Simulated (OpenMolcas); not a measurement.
# Mn²⁺ among point charges: CASSCF and CASPT2 levels and susceptibility, part 2 of 2

Aim: the splitting of the states of Mn²⁺ in the field of 6 point charges, its lowest levels with spin-orbit coupling and its magnetic susceptibility.

OpenMolcas 26.06; ANO-RCC-VTZP, DKH2, active space 5 electrons in 5 orbitals (3d), orbitals: per spin and parity. Surroundings: 6 point charges of -1 e arranged as an octahedron (Oh), 2.02 Å from the ion.

### 7 CASPT2: IPEA 0.25, imaginary shift 0.1 (closed shells correlated: 3s 3p)

File a.inp:

```
>>> COPY JOB001 $Project.JobIph
&CASPT2
Multistate=1 1
Frozen=2 3
IPEA=0.25
Imaginary=0.1
MaxIter=60
WThr=0.0 0.3 0.05
PrWF=0.5
NoMix
>>> COPY JOB002 $Project.JobIph
&CASPT2
Multistate=24 1 2 3 4 5 6 7 8 9 10 11 12 13 14 15 16 17 18 19 20 21 22
23 24
NoMult
Frozen=2 3
IPEA=0.25
Imaginary=0.1
MaxIter=60
WThr=0.0 0.3 0.05
PrWF=0.5
NoMix
>>> COPY JOB003 $Project.JobIph
&CASPT2
Multistate=75 1 2 3 4 5 6 7 8 9 10 11 12 13 14 15 16 17 18 19 20 21 22
23 24 25 26 27 28 29 30 31 32 33 34 35 36 37 38 39 40 41 42 43 44 45 46
47 48 49 50 51 52 53 54 55 56 57 58 59 60 61 62 63 64 65 66 67 68 69 70
71 72 73 74 75
NoMult
Frozen=2 3
IPEA=0.25
Imaginary=0.1
MaxIter=60
WThr=0.0 0.3 0.05
PrWF=0.5
NoMix
```

What it wrote:

```text
Orbital specifications:
      -----------------------

      Symmetry species                           1   2
                                                ag  au
      Frozen orbitals                            2   3
      Inactive orbitals                          1   3
      Active orbitals                            5   0
      Secondary orbitals                        22  23
      Deleted orbitals                           0   0
      Number of basis functions                 30  29
Type of calculation                        SS-CASPT2
      Fock operator                              state-specific
      IPEA shift                                 0.25
      Real shift                                 0.00
      Imaginary shift                            0.10
      The input orbitals will be transformed to quasi-canonical
Reference energy:       -1159.7535873200
      E2 (Non-variational):      -0.4196746554
      Shift correction:          -0.0001332072
      E2 (Variational):          -0.4198078626
      Total energy:           -1160.1733951825
      Residual norm:              0.0000002553
      Reference weight:           0.94452
      Contributions to the CASPT2 correlation energy
      Active & Virtual Only:         -0.0795468559
      One Inactive Excited:          -0.2169407500
      Two Inactive Excited:          -0.1231870495
::    CASPT2 Root  1     Total energy:  -1160.17339518
Orbital specifications:
      -----------------------

      Symmetry species                           1   2
                                                ag  au
      Frozen orbitals                            2   3
      Inactive orbitals                          1   3
      Active orbitals                            5   0
      Secondary orbitals                        22  23
      Deleted orbitals                           0   0
      Number of basis functions                 30  29
Type of calculation                        SS-CASPT2
      Fock operator                              state-specific
      IPEA shift                                 0.25
      Real shift                                 0.00
      Imaginary shift                            0.10
      The input orbitals will be transformed to quasi-canonical
Reference energy:       -1159.6120683342
      E2 (Non-variational):      -0.4393119610
      Shift correction:          -0.0001981735
      E2 (Variational):          -0.4395101345
      Total energy:           -1160.0515784687
      Residual norm:              0.0000004635
      Reference weight:           0.93860
      Contributions to the CASPT2 correlation energy
      Active & Virtual Only:         -0.0925910916
      One Inactive Excited:          -0.2215134197
      Two Inactive Excited:          -0.1252074498
Reference energy:       -1159.6120683342
      E2 (Non-variational):      -0.4392697684
      Shift correction:          -0.0001987794
      E2 (Variational):          -0.4394685479
      Total energy:           -1160.0515368820
      Residual norm:              0.0000004664
      Reference weight:           0.93860
      Contributions to the CASPT2 correlation energy
      Active & Virtual Only:         -0.0925692711
      One Inactive Excited:          -0.2215001164
      Two Inactive Excited:          -0.1252003809
::    CASPT2 Root  1     Total energy:  -1160.05157847
::    CASPT2 Root  2     Total energy:  -1160.05153688
::    CASPT2 Root  3     Total energy:  -1160.05083033
::    CASPT2 Root  4     Total energy:  -1160.04887705
::    CASPT2 Root  5     Total energy:  -1160.04887023
::    CASPT2 Root  6     Total energy:  -1160.04866628
::    CASPT2 Root  7     Total energy:  -1160.04725740
::    CASPT2 Root  8     Total energy:  -1160.04708439
::    CASPT2 Root  9     Total energy:  -1160.04557016
::    CASPT2 Root 10     Total energy:  -1160.02223502
::    CASPT2 Root 11     Total energy:  -1160.02375501
::    CASPT2 Root 12     Total energy:  -1160.02375604
::    CASPT2 Root 13     Total energy:  -1160.02405069
::    CASPT2 Root 14     Total energy:  -1160.02404337
::    CASPT2 Root 15     Total energy:  -1160.02391529
::    CASPT2 Root 16     Total energy:  -1160.02091230
::    CASPT2 Root 17     Total energy:  -1160.02089623
::    CASPT2 Root 18     Total energy:  -1159.96844226
::    CASPT2 Root 19     Total energy:  -1159.96855375
::    CASPT2 Root 20     Total energy:  -1159.96866392
::    CASPT2 Root 21     Total energy:  -1159.96180983
::    CASPT2 Root 22     Total energy:  -1159.96140706
::    CASPT2 Root 23     Total energy:  -1159.96140393
::    CASPT2 Root 24     Total energy:  -1159.96296908
Orbital specifications:
      -----------------------

      Symmetry species                           1   2
                                                ag  au
      Frozen orbitals                            2   3
      Inactive orbitals                          1   3
      Active orbitals                            5   0
      Secondary orbitals                        22  23
      Deleted orbitals                           0   0
      Number of basis functions                 30  29
Type of calculation                        SS-CASPT2
      Fock operator                              state-specific
      IPEA shift                                 0.25
      Real shift                                 0.00
      Imaginary shift                            0.10
      The input orbitals will be transformed to quasi-canonical
Reference energy:       -1159.5513650180
      E2 (Non-variational):      -0.4440576083
      Shift correction:          -0.0003001218
      E2 (Variational):          -0.4443577301
      Total energy:           -1159.9957227482
      Residual norm:              0.0000001111
      Reference weight:           0.93503
      Contributions to the CASPT2 correlation energy
      Active & Virtual Only:         -0.0944155877
      One Inactive Excited:          -0.2299704011
      Two Inactive Excited:          -0.1196716196
Reference energy:       -1159.5513650180
      E2 (Non-variational):      -0.4440377591
      Shift correction:          -0.0003051155
      E2 (Variational):          -0.4443428746
      Total energy:           -1159.9957078926
      Residual norm:              0.0000001115
      Reference weight:           0.93497
      Contributions to the CASPT2 correlation energy
      Active & Virtual Only:         -0.0944119732
      One Inactive Excited:          -0.2299521012
      Two Inactive Excited:          -0.1196736848
::    CASPT2 Root  1     Total energy:  -1159.99572275
::    CASPT2 Root  2     Total energy:  -1159.99570789
::    CASPT2 Root  3     Total energy:  -1159.99588146
::    CASPT2 Root  4     Total energy:  -1159.99410241
::    CASPT2 Root  5     Total energy:  -1159.99232523
::    CASPT2 Root  6     Total energy:  -1159.99228502
::    CASPT2 Root  7     Total energy:  -1159.99231475
::    CASPT2 Root  8     Total energy:  -1159.99256484
::    CASPT2 Root  9     Total energy:  -1159.99207358
::    CASPT2 Root 10     Total energy:  -1159.99218740
::    CASPT2 Root 11     Total energy:  -1159.99079420
::    CASPT2 Root 12     Total energy:  -1159.99064989
::    CASPT2 Root 13     Total energy:  -1159.98821317
::    CASPT2 Root 14     Total energy:  -1159.98327265
::    CASPT2 Root 15     Total energy:  -1159.98323583
::    CASPT2 Root 16     Total energy:  -1159.98339756
::    CASPT2 Root 17     Total energy:  -1159.97878239
::    CASPT2 Root 18     Total energy:  -1159.97880268
::    CASPT2 Root 19     Total energy:  -1159.97221373
::    CASPT2 Root 20     Total energy:  -1159.97218304
::    CASPT2 Root 21     Total energy:  -1159.97198258
::    CASPT2 Root 22     Total energy:  -1159.96527458
::    CASPT2 Root 23     Total energy:  -1159.96434817
::    CASPT2 Root 24     Total energy:  -1159.96437198
::    CASPT2 Root 25     Total energy:  -1159.96425964
::    CASPT2 Root 26     Total energy:  -1159.95406912
::    CASPT2 Root 27     Total energy:  -1159.95400584
::    CASPT2 Root 28     Total energy:  -1159.95415814
::    CASPT2 Root 29     Total energy:  -1159.95137814
::    CASPT2 Root 30     Total energy:  -1159.95108627
```

This run took 14 s in all on 1 thread, shared host.

SS-CASPT2: lowest energy less the reference's lowest, -0.4198 hartree; reference weights 0.927 to 0.945.

Spin-free states, with their symmetry labels:

```tsv
state	degeneracy	E (cm-1)	free-ion L (%)
6A1	1	0	S (100)
4T1	3	26793	G (85)
4T2	3	27344	G (99)
4E	2	27703	G (100)
4A1	1	28054	G (100)
4T2	3	32788	D (98)
4T1	3	32953	P (85)
4E	2	33468	D (100)
2T2	3	38984	I (85)
2A2	1	39350	I (91)
2T1	3	39744	I (93)
2T2	3	39751	I (95)
2E	2	40092	I (99)
2A1	1	40643	I (100)
2T2	3	41721	D (59)
2E	2	42710	D (88)
2T1	3	44173	F (89)
4T1	3	44958	F (100)
2A2	1	45677	F (91)
2T2	3	45885	F (50)
4A2	1	46183	F (100)
4T2	3	46497	F (97)
2T1	3	48135	H (89)
2E	2	48759	H (67)
```

With spin-orbit coupling:

```tsv
E (cm-1)	Degeneracy	Label	2S+1	g
0	6		6	
26760	2	Γ7	4	2.28 2.28 2.28
26770	4	Γ8	4	
26790	4	Γ8	4	
26820	2	Γ6	4	2.91 2.91 2.91
27290	2	Γ7	4	1.71 1.71 1.71
27330	4	Γ8	4	
27370	2	Γ6	4	3.86 3.86 3.86
27370	4	Γ8	4	
27700	2	Γ7	4	2.14 2.14 2.14
27700	4	Γ8	4	
27710	2	Γ6	4	1.75 1.75 1.75
28050	4	Γ8	4	
32380	4	Γ8	4	
32570	4	Γ8	4	
32630	2	Γ7	4	1.54 1.54 1.54
32640	2	Γ6	4	0.46 0.46 0.46
32970	2	Γ7	4	3.35 3.35 3.35
33010	2	Γ6	4	0.99 0.99 0.99
33020	4	Γ8	4	
33290	4	Γ8	4	
33520	2	Γ6	4	1.17 1.17 1.17
33640	4	Γ8	4	
33700	2	Γ7	4	2.43 2.43 2.43
```

Powder χT (cm³ K/mol): 4.39 at 2 K, 4.39 at 5 K, 4.39 at 10 K, 4.39 at 20 K, 4.39 at 50 K, 4.39 at 100 K, 4.39 at 150 K, 4.39 at 200 K, 4.39 at 250 K, 4.39 at 300 K.

A ligand-field fit to the states below 45000 cm-1 gives 10Dq = 2131 cm-1, B = 853 cm-1 and C = 3575 cm-1 (C/B = 4.19), with a deviation of 790 cm-1.

### 8 The methods side by side

A. CASSCF
B. SS-CASPT2, IPEA 0.25, imaginary shift 0.1 (closed shells correlated: 3s 3p)

```tsv
method	ground state	first gap with spin-orbit (cm-1)	χT at 300 K
A	6A1	31034.2	4.39
B	6A1	26763.9	4.39
```

### 9 Outcome

What follows sums up all 2 parts.

| quantity | value |
| --- | --- |
| method | SS-CASPT2, IPEA 0.25, imaginary shift 0.1 (closed shells correlated: 3s 3p) |
| spin-free ground state | 6A1, 1-fold in its orbital part |
| lowest level | 6-fold |
| next level | 26763.9 cm⁻¹ |
| χT at 300 K | 4.39 cm³ K/mol |
| effective moment at 300 K | 5.92 μB |

Cost by method:

```tsv
method	time of its own steps	time with the reference
A. CASSCF	25 s	25 s
B. SS-CASPT2, IPEA 0.25, imaginary shift 0.1, +3s 3p	14 s	39 s
```

Times are of one thread on a shared host.

In words: The spin-free ground state (6A1) comes to 100 % from free-ion S terms and keeps the highest spin of the shell. χT at 300 K is 4.39, against 4.39 cm³ K/mol for the spin alone, as a half-filled shell (L = 0) has no orbital moment. An active space of the d shell alone favours high spin; real ions in strong fields can be low spin. A ligand-field fit to the states below 45000 cm-1 gives 10Dq = 2131 cm-1, B = 853 cm-1 and C = 3575 cm-1 (C/B = 4.19), with a deviation of 790 cm-1. CASPT2 does not keep the components of a term degenerate, and the means are used. The field of point charges can differ much from that of real complexes. With metal d orbitals alone active, the gaps between spin states are rough; where two lie within a few thousand cm-1, their order is open. This is an electrostatic model: the charges have no orbitals.
